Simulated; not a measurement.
A run of the program is set up as follows.

The input input.yaml:

```yaml
crystal:
  lattice:
    - [1.3876679665, 0.801170474, 4.6447711807]
    - [-1.3876679665, 0.801170474, 4.6447711807]
    - [0.0, -1.602340948, 4.6447711807]
  atoms:
    - { symbol: Pd, position: [0.5, 0.5, 0.5] }
    - { symbol: Mo, position: [0.0, 0.0, 0.0] }
hamiltonian:
  xc: pbe
  pseudopotentials: { kind: paw }
kpoints:
  mp_grid: { grid: [11, 11, 11] }
scf:
  occupations: { method: fermi_dirac, width: 0.05 }
output:
  forces: true
  stress: true
  eigenvalues: true
relax:
  f_tol: 0.01
  max_steps: 40
  cell: { stress_tol: 0.05 }
```

Potentials or basis: built-in PAW.

Run with:

```sh
$ dft run input.yaml --threads 2 --pin off --max-ram 5632MiB --backend cpu --events-out ev --progress --plain --runs-dir out
```

**Question.** What does it give for the band gap on the k mesh?

**Answer.** None (metal or under the smearing width).

**Question.** Estimate the space group after relaxing (to 0.05 Å).

**Answer.** R-3m (No. 166).

**Question.** What does it give for the relaxed cell?

**Answer.** a = 4.900 Å, b = 4.900 Å, c = 4.900 Å, α = 32.84°, β = 32.84°, γ = 32.84°.

Final structure:
```cif
data_structure
_symmetry_space_group_name_H-M 'P 1'
_symmetry_Int_Tables_number 1
_cell_length_a 4.9005
_cell_length_b 4.9005
_cell_length_c 4.9005
_cell_angle_alpha 32.837
_cell_angle_beta 32.837
_cell_angle_gamma 32.837
_cell_volume 30.79
loop_
_atom_site_label
_atom_site_type_symbol
_atom_site_fract_x
_atom_site_fract_y
_atom_site_fract_z
_atom_site_occupancy
Pd1 Pd 0.50000 0.50000 0.50000 1
Mo1 Mo 0.00000 0.00000 0.00000 1
```

Run time: the PBE cell relaxation behind this (2 atoms in its input) took 6.8 s of wall time on 2 threads of Intel Xeon Platinum 8488C (Sapphire Rapids), with a peak memory of 0.45 GiB. The host was shared, and the program was a development build.
